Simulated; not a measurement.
# HfS(201) (P-6m2 bulk, slab 11 Å thick): relaxation and tunnelling images

The task: relax HfS(201) (P-6m2 bulk, slab 11 Å thick) and compute the vacuum tail of its states by energy, as an STM tip samples it.

Method: DFT PBE, scalar-relativistic, plane waves, PAW.

### Step 1. The starting structure

It takes space group Cm (No. 8, monoclinic). The conventional cell has a = 14.918 Å, b = 3.385 Å, c = 31.008 Å, α = 90.00°, β = 90.00°, γ = 90.00°. S (site symmetry m) is surrounded by 4 Hf at 2.60 Å. Hf (site symmetry m) has 4 S at 2.60 Å as nearest neighbours. Around S (site symmetry m) lie 5 Hf at 2.60 Å. Around Hf (site symmetry m) lie 6 S at 2.60 Å. S (site symmetry m) has 6 Hf at 2.60 Å as nearest neighbours. Only part of the 18 independent sites is listed.

As a file:

```cif
data_structure
_symmetry_space_group_name_H-M 'P 1'
_symmetry_Int_Tables_number 1
_cell_length_a 3.3852
_cell_length_b 7.6484
_cell_length_c 31.0075
_cell_angle_alpha 90.000
_cell_angle_beta 90.000
_cell_angle_gamma 102.785
_cell_volume 782.92
loop_
_atom_site_label
_atom_site_type_symbol
_atom_site_fract_x
_atom_site_fract_y
_atom_site_fract_z
_atom_site_occupancy
S1 S 0.15718 0.31437 0.32250 1
Hf1 Hf 0.78862 0.57724 0.32975 1
S2 S 0.94581 0.89161 0.36597 1
Hf2 Hf 0.57724 0.15449 0.37322 1
S3 S 0.73443 0.46886 0.40944 1
Hf3 Hf 0.36587 0.73173 0.41668 1
S4 S 0.52305 0.04610 0.45291 1
Hf4 Hf 0.15449 0.30898 0.46015 1
S5 S 0.31167 0.62335 0.49638 1
Hf5 Hf 0.94311 0.88622 0.50362 1
S6 S 0.10029 0.20059 0.53985 1
Hf6 Hf 0.73173 0.46346 0.54709 1
S7 S 0.88892 0.77783 0.58332 1
Hf7 Hf 0.52035 0.04071 0.59056 1
S8 S 0.67754 0.35508 0.62678 1
Hf8 Hf 0.30898 0.61795 0.63403 1
S9 S 0.46616 0.93232 0.67025 1
Hf9 Hf 0.09760 0.19519 0.67750 1
```

Slab cut from the bulk at the bulk's listed lattice constants, lower half held.

### Step 2. Relaxing the atoms

The input, input.yaml:

```yaml
crystal:
  lattice:
    - [3.385196, 0.0, 0.0]
    - [-1.692598, 7.45877343, 0.0]
    - [0.0, 0.0, 31.0075137046]
  atoms:
    - { symbol: S, position: [0.15718495, 0.3143699, 0.3225024778] }
    - { symbol: Hf, position: [0.78862194, 0.57724388, 0.329747276] }
    - { symbol: S, position: [0.94580689, 0.89161378, 0.3659712574] }
    - { symbol: Hf, position: [0.57724388, 0.15448776, 0.3732160556] }
    - { symbol: S, position: [0.73442883, 0.46885766, 0.409440037] }
    - { symbol: Hf, position: [0.36586582, 0.73173164, 0.4166848352] }
    - { symbol: S, position: [0.52305077, 0.04610154, 0.4529088166] }
    - { symbol: Hf, position: [0.15448776, 0.30897552, 0.4601536148] }
    - { symbol: S, position: [0.31167271, 0.62334542, 0.4963776056] }
    - { symbol: Hf, position: [0.9431097, 0.8862194, 0.5036223944] }
    - { symbol: S, position: [0.10029465, 0.20058929, 0.5398463852] }
    - { symbol: Hf, position: [0.73173164, 0.46346327, 0.5470911834] }
    - { symbol: S, position: [0.88891659, 0.77783317, 0.5833151648] }
    - { symbol: Hf, position: [0.52035358, 0.04070715, 0.590559963] }
    - { symbol: S, position: [0.67753853, 0.35507705, 0.6267839444] }
    - { symbol: Hf, position: [0.30897552, 0.61795103, 0.6340287426] }
    - { symbol: S, position: [0.46616047, 0.93232093, 0.670252724] }
    - { symbol: Hf, position: [0.09759746, 0.19519491, 0.6774975222] }
basis:
  ecutwfc: 420.0
  fft_grid_basis: typed
kpoints:
  mp_grid: { grid: [8, 4, 1] }
hamiltonian:
  xc: pbe
  pseudopotentials: { kind: paw }
scf:
  occupations: { method: gaussian, width: 0.05 }
output:
  forces: true
  eigenvalues: true
efield:
  axis: 3
  dipole_correction: true
  ramp_width: 0.04
relax:
  adjacent_minimum: "off"
  f_tol: 0.04
  max_steps: 40
  constraints: [{ sites: [0, 1, 2, 3, 4, 5, 6, 7] }]
```

On the command line:

```sh
dft run input.yaml --threads 2 --pin off --max-ram 4423MiB --backend cpu --events-out ev --progress --plain --runs-dir out
```

The program printed:

```text
Warning: crystal.symmetry: narrowed to the stabiliser of the k-point mesh — unitary ops 2 → 1; excluded 1 operation that carries a point of the 8×4×1 mesh (shift [0, 0, 0]) off the mesh (the run samples exactly the mesh kpoints.mp_grid names, as under crystal.symmetry.detect: false, and its converged state has the mesh's symmetry, not the crystal's; ε∞, the Born charges and the force constants of a linear response (`dielectric:` by the response, `phonons.method: dfpt`) are averaged over those of the crystal's operations that the state keeps within a tolerance, where `mesh_tensors`, `unaveraged_element` or `gamma_mean_max_change_ev_ang2` stands beside them; a row that `dielectric.field_direction` solves alone is averaged likewise, with nothing beside; a Γ-centred mesh of equal divisions is mapped onto itself by every operation and keeps the whole group, as does a half-shifted one under kpoints.further_shifts: images)
Warning: RAYON_NUM_THREADS=2 ignored (pool sized by the plan → 2); use --threads N
Engine: dft, x86_64-unknown-linux-gnu
Pseudopotentials: kind: paw
Pseudopotential: S, paw, valence charge 6, recommended cutoff 420 eV (normal), S.paw
Pseudopotential: Hf, paw, valence charge 26, recommended cutoff 420 eV (normal), Hf.paw
Functional definition: PBE
  parameter kappa = 0.804
  parameter beta = 0.06672455060314922
  exchange = pbe_x(kappa = kappa, mu = beta*pi^2/3)
  correlation = pbe_c(beta = beta)
Crystal: 18 atoms, lattice volume = 782.921 Å³
Basis set: ecut = 420 eV, 15319 PW (Γ), exchange–correlation on 48×108×432 points (8 copies of the dense FFT grid, shifted against one another)
Bands: 173, of which v1, the nominal top of the filled ones, is band 144 counted from 1 (143 counted from 0)
Symmetry: 1 space group operations
k-points: 18 of 32 (time reversal used)
Non-local potential: S, projectors of the file, l = 0: 2, l = 1: 2, l = 2: 2
Non-local potential: Hf, projectors of the file, l = 0: 3, l = 1: 2, l = 2: 2, l = 3: 3
PAW form: soft (Blöchl's): semilocal exchange-correlation on the pseudo side does not see the compensation charge
PAW one-centre angular grid: S, 110 points (default); XC on 64 Gauss nodes
PAW one-centre angular grid: Hf, 590 points (default); XC on 64 Gauss nodes
Initial density: superposition of atomic densities (neutral atoms: chi_scale 0, normalization atom), corrected by the library's trained network
Initial wavefunctions: pseudopotential atomic-orbital guess
Functional: x = pbe(κ = 0.804, μ = 0.2195149727645171), c = pbe(β = 0.06672455060314922)
SCF iter   1: F=—  HF=-149632.205642 eV  |F-HF|=—  |Δ(HF+E_count)|=         —  Δρ=4.00e-3  dr2=1.10e0  ethr=1.77e-3  p=0.011 e·Å  D=2.44e-3 V/Å  ΔV_dip=-0.08 eV  dr2_dipole=6.48e-1  V_vac-E_F(+/−)=3.66/3.73 eV  ⟨swp⟩=7.6  Hψ=12119  notcnv=0  defer=173
efield: sawtooth ramp at fractional position 0.9800 (placed from the atoms, in the widest stretch of the axis that holds none; the zero of the levels goes with the place), width 0.0400; the density the first Hamiltonian is built on has a dipole p = 0.011 e·Å; the dipole correction subtracts the counter field D = 2.44e-3 V/Å, which shifts the + side's vacuum level by -0.08 eV against the − side's; the planar-averaged density in the ramp window peaks in size at 1.4e-7 e/Å³
preconditioner: auto → LDOS  [metal: Δε(μ)=0.019 eV  Ē_g=16.488 eV  σ=0.050 eV  W_gap=0.21  n_scr=166 (ndim 8)  ℏωp=21.8 eV  f_vac=0.559  D(μ)=10.77/eV (n_scr^D=40)  β→1.0]
SCF iter   2: F=—  HF=-149632.216721 eV  |F-HF|=—  |Δ(HF+E_count)|=   1.11e-2  Δρ=2.27e-3  dr2=1.30e-1  ethr=3.82e-4  p=-0.037 e·Å  D=-8.62e-3 V/Å  ΔV_dip=0.27 eV  dr2_dipole=2.33e-2  V_vac-E_F(+/−)=3.94/3.67 eV  ⟨swp⟩=2.0  Hψ=4310  notcnv=0  defer=384
SCF iter   3: F=—  HF=-149632.205330 eV  |F-HF|=—  |Δ(HF+E_count)|=   1.14e-2  Δρ=8.75e-4  dr2=1.68e-2  ethr=4.50e-5  p=-0.039 e·Å  D=-8.94e-3 V/Å  ΔV_dip=0.28 eV  dr2_dipole=5.81e-4  V_vac-E_F(+/−)=3.92/3.64 eV  ⟨swp⟩=2.0  Hψ=5241  notcnv=0  defer=384
SCF iter   4: F=—  HF=-149632.202692 eV  |F-HF|=—  |Δ(HF+E_count)|=   2.64e-3  Δρ=3.05e-4  dr2=2.15e-3  ethr=5.84e-6  p=-0.043 e·Å  D=-1.00e-2 V/Å  ΔV_dip=0.31 eV  dr2_dipole=1.56e-4  V_vac-E_F(+/−)=3.95/3.64 eV  ⟨swp⟩=2.1  Hψ=5441  notcnv=0  defer=384
SCF iter   5: F=—  HF=-149632.202945 eV  |F-HF|=—  |Δ(HF+E_count)|=   2.53e-4  Δρ=1.72e-4  dr2=9.06e-4  ethr=7.46e-7  p=-0.047 e·Å  D=-1.09e-2 V/Å  ΔV_dip=0.34 eV  dr2_dipole=1.48e-4  V_vac-E_F(+/−)=3.97/3.63 eV  ⟨swp⟩=2.5  Hψ=5022  notcnv=0  defer=384
SCF iter   6: F=—  HF=-149632.203079 eV  |F-HF|=—  |Δ(HF+E_count)|=   1.34e-4  Δρ=8.55e-5  dr2=3.42e-4  ethr=3.14e-7  p=-0.050 e·Å  D=-1.16e-2 V/Å  ΔV_dip=0.36 eV  dr2_dipole=1.01e-4  V_vac-E_F(+/−)=3.98/3.62 eV  ⟨swp⟩=2.0  Hψ=4518  notcnv=0  defer=384
SCF iter   7: F=—  HF=-149632.203137 eV  |F-HF|=—  |Δ(HF+E_count)|=   5.85e-5  Δρ=4.19e-5  dr2=6.12e-5  ethr=1.19e-7  p=-0.052 e·Å  D=-1.20e-2 V/Å  ΔV_dip=0.37 eV  dr2_dipole=1.56e-5  V_vac-E_F(+/−)=3.99/3.62 eV  ⟨swp⟩=2.0  Hψ=4018  notcnv=0  defer=384
SCF iter   8: F=-149632.203148 eV  HF=-149632.203149 eV  |F-HF|=1.93e-6  |Δ(HF+E_count)|=   1.25e-5  Δρ=2.12e-5  dr2=8.07e-6  ethr=1.39e-8  p=-0.052 e·Å  D=-1.21e-2 V/Å  ΔV_dip=0.38 eV  dr2_dipole=1.12e-6  V_vac-E_F(+/−)=3.99/3.62 eV  ⟨swp⟩=16.4  Hψ=15840  notcnv=0
SCF 1 converged in 8 iterations: F = -149632.203148 eV  dr2 = 8.07e-6
relax step   1: F+E_penalty+E_count = -149632.20314757 eV  Δ(F+E_penalty+E_count) = +0.000e0 eV  max|allowed force component| = 1.004e0 eV/Å  Δτ_max = 0.0000 Å  (8 SCF iters, dr2 threshold 4.00e-5 eV, accepted)
[... 14 lines left out ...]
relax step   2: F+E_penalty+E_count = -149632.29834344 eV  Δ(F+E_penalty+E_count) = -9.520e-2 eV  max|allowed force component| = 7.865e-1 eV/Å  Δτ_max = 0.1958 Å  (7 SCF iters, dr2 threshold 6.31e-5 eV, accepted)
[... 10 lines left out ...]
relax step   3: F+E_penalty+E_count = -149632.34454950 eV  Δ(F+E_penalty+E_count) = -4.621e-2 eV  max|allowed force component| = 8.042e-2 eV/Å  Δτ_max = 0.1002 Å  (7 SCF iters, dr2 threshold 3.87e-5 eV, accepted)
[... 10 lines left out ...]
relax step   4: F+E_penalty+E_count = -149632.34584462 eV  Δ(F+E_penalty+E_count) = -1.295e-3 eV  max|allowed force component| = 3.847e-2 eV/Å  Δτ_max = 0.0079 Å  (7 SCF iters, accepted)
SCF converged after 7 iterations
Free energy (F): -149632.345845 eV
Harris-Foulkes:  -149632.345845 eV  (|F-HF|=4.39e-8)
Internal energy: -149632.332290 eV  (E = F + TS)
E sigma→0 (E₀):  -149632.339068 eV
Entropy (-TS):   -0.013554 eV (-0.753 meV/atom)
Fermi energy:    4.995485 eV
Dipole field:    D = -0.010308 V/Å  (p = -0.044599 e·Å, saw-weighted, corrected)
Work function:   Φ+ = 3.9363 eV   Φ− = 3.6167 eV
Levels:          The Fermi level and band energies are counted from a zero that moves with the ramp; work functions are not
--- Per-component energies (eV) ---
  E_band       = -3534.913357
  E_kinetic    = 4792.368551
  E_local      = -621317.465291  (includes V_loc(G=0)·N_el)
  E_nonlocal   = -10950.482435
  E_hartree    = 307173.825317
  E_xc         = -3580.748148
  E_vxc        = -3193.677307  (∫ρ·V_xc dr)
  E_paw        = -67741.516834  (= ΣΔE_a)
  E_vpaw       = 12786.423197  (= ΣTr[D̂ρ^β])
  E_aug_tail   = 0.000004  (compensation charges beyond the density's cutoff)
  E_efield     = 0.000230  (sawtooth field / dipole correction)
  E_vefield    = 0.256657  (∫n·V_field dr)
  E_ewald      = 241991.686316
  E_smearing   = -0.013554  (= −TS)
  E_closure    = 0.000000  (closes the sum)
  Σ components = -149632.345845   (vs F -149632.345845, Δ=0.00e0)
--- Forces (eV/Å), atoms counted from 1 ---
  atom   1  S      0.00440583     0.08465814    -0.35757477
  atom   2  Hf    -0.00281699    -0.11250562     0.94071212
  atom   3  S      0.00136156    -0.44992945    -0.58404943
  atom   4  Hf    -0.00304322     0.45342512    -0.02614266
  atom   5  S     -0.00107028    -0.01344279    -0.16697659
  atom   6  Hf    -0.00003929     0.04782958     0.07006955
  atom   7  S      0.00265529     0.01623255     0.13144084
  atom   8  Hf    -0.00165967    -0.02553466    -0.00361319
  atom   9  S     -0.00036205     0.00636283     0.00634453
  atom  10  Hf     0.00035426    -0.00641863    -0.00913823
  atom  11  S     -0.00010106     0.00572589    -0.00302426
  atom  12  Hf     0.00026247    -0.00471264     0.00862308
  atom  13  S     -0.00029561    -0.01189783     0.02917379
  atom  14  Hf    -0.00009308     0.00636110    -0.02560453
  atom  15  S      0.00049516     0.02000095    -0.03208514
  atom  16  Hf     0.00107816    -0.02481799    -0.00713731
  atom  17  S     -0.00065539     0.02825227     0.03846705
  atom  18  Hf    -0.00047657    -0.01965767    -0.00964559
  max |Σ_I F_I| component: 1.61e-4 eV/Å
--- Band table (eV; the first three rows and the last of 18) ---
  k-point 0: bands = ["-58.0362", "-57.8631", "-57.7085", "-57.6954", "-57.5296", "-57.4972", "-57.4774", "-57.4729", "-57.4405", "-26.8838", "-26.7740", "-26.6923", "-26.6179", "-26.5765", "-26.5005", "-26.4664", "-26.4049", "-26.3986", "-26.3781", "-26.3633", "-26.3255", "-26.3091", "-26.2922", "-26.2849", "-26.2739", "-26.2737", "-26.2363", "-26.2227", "-26.1291", "-26.0840", "-26.0837", "-26.0576", "-26.0278", "-26.0228", "-26.0144", "-25.9912", "-10.9961", "-10.5299", "-9.9568", "-9.6676", "-9.6218", "-9.5935", "-9.4399", "-8.8734", "-8.8143", "-8.0617", "-8.0432", "-8.0276", "-7.9998", "-7.9959", "-7.9460", "-7.9369", "-7.8626", "-7.8511", "-7.8313", "-7.8266", "-7.8145", "-7.7803", "-7.7776", "-7.7144", "-7.7111", "-7.6933", "-7.6930", "-7.6822", "-7.6780", "-7.6742", "-7.6680", "-7.6571", "-7.6462", "-7.6455", "-7.6393", "-7.6285", "-7.6162", "-7.5137", "-7.5131", "-7.5096", "-7.5084", "-7.5067", "-7.4845", "-7.4806", "-7.4784", "-7.4758", "-7.4750", "-7.4708", "-7.4652", "-7.4579", "-7.4553", "-7.4547", "-7.4547", "-7.4504", "-7.4491", "-7.4472", "-7.4469", "-7.4462", "-7.4443", "-7.4320", "-7.4227", "-7.4219", "-7.4200", "-7.4147", "-7.4145", "-7.4079", "-7.4069", "-7.4023", "-7.4021", "-7.3962", "-7.3813", "-7.3708", "-3.4086", "-2.7388", "-2.3275", "-2.2762", "-2.0138", "-1.5944", "-1.1316", "-0.6340", "-0.5157", "-0.1343", "-0.1084", "0.0568", "0.3296", "0.5823", "0.6747", "0.7847", "0.8133", "0.8592", "0.9988", "1.0383", "1.1608", "1.1879", "1.2052", "1.4175", "1.6107", "1.7314", "2.3074", "2.3851", "3.0217", "3.4285", "3.6452", "3.7781", "3.8656", "4.1276", "4.4627", "4.5214", "4.8694", "5.1696", "5.3416", "5.4677", "5.8413", "6.4718", "6.6221", "6.6716", "6.7487", "6.8383", "6.8875", "6.9547", "6.9643", "7.0428", "7.1244", "7.2479", "7.2651", "7.3247", "7.4209", "7.4250", "7.5090", "7.5467", "7.6821", "7.7485", "7.7965", "7.9993", "8.0273", "8.2158", "8.2342"]
[... 3 lines left out ...]
--- Relaxed structure (4 steps of the walk, 4 accepted, 0 SCFs on fresh bases) ---
  F+E_penalty+E_count = -149632.34584462 eV   max|allowed force component| = 3.847e-2 eV/Å
  atoms:
    - { symbol: S, position: [0.15718495, 0.3143699, 0.3225024778] }
    - { symbol: Hf, position: [0.7886219400000001, 0.5772438799999999, 0.329747276] }
    - { symbol: S, position: [0.9458068900000001, 0.8916137799999999, 0.3659712574] }
    - { symbol: Hf, position: [0.5772438799999999, 0.15448775999999997, 0.3732160556] }
    - { symbol: S, position: [0.7344288300000001, 0.46885765999999995, 0.409440037] }
    - { symbol: Hf, position: [0.3658658199999999, 0.7317316399999999, 0.4166848352] }
    - { symbol: S, position: [0.52305077, 0.046101539999999996, 0.45290881659999993] }
    - { symbol: Hf, position: [0.15448775999999995, 0.30897551999999995, 0.4601536148] }
    - { symbol: S, position: [0.31220157393768855, 0.6244837275073412, 0.49683595590980806] }
    - { symbol: Hf, position: [0.9436122194511269, 0.8872371722773557, 0.5046892882518659] }
    - { symbol: S, position: [0.10127035669918646, 0.2023933467204904, 0.5403317886787848] }
    - { symbol: Hf, position: [0.7330917259964993, 0.46615026953375405, 0.5483892390741463] }
    - { symbol: S, position: [0.889381798263364, 0.778253305125447, 0.5850202478028962] }
    - { symbol: Hf, position: [0.5234717376457416, 0.04655367060109171, 0.5930492917535632] }
    - { symbol: S, position: [0.6811462334027425, 0.3618418186969608, 0.6274644391868517] }
    - { symbol: Hf, position: [0.3116705884453201, 0.6226227651148032, 0.6364434737349278] }
    - { symbol: S, position: [0.46766093525940683, 0.9357276264165441, 0.6740117031826852] }
    - { symbol: Hf, position: [0.09498620888211166, 0.19046483510033196, 0.6743443344967651] }
```

Wall time 8.4 min (2 threads of Intel Xeon Platinum 8259CL at 2.50GHz (Skylake/Cascade Lake), shared host); peak memory 2.8 GiB.

The steps of the relaxation:

| step | energy from step 1 (eV/cell) | largest force component (eV/Å) |
| --- | --- | --- |
| 1 | 0.0000 | 1.0045 |
| 2 | -0.0952 | 0.7865 |
| 3 | -0.1414 | 0.0804 |
| 4 | -0.1427 | 0.0385 |

Step 1 is the start.

The cell repeats along c, and a dipole correction in the vacuum removes the field between the copies.

Atoms 1, 2, 3, 4, 5, 6, 7, 8, counted from 1, stay fixed.

This gives work function 3.94 eV (top face), 3.62 eV (bottom face); dipole along +c -0.045 e·Å per cell.

(Part 1 of 2 ends here.)
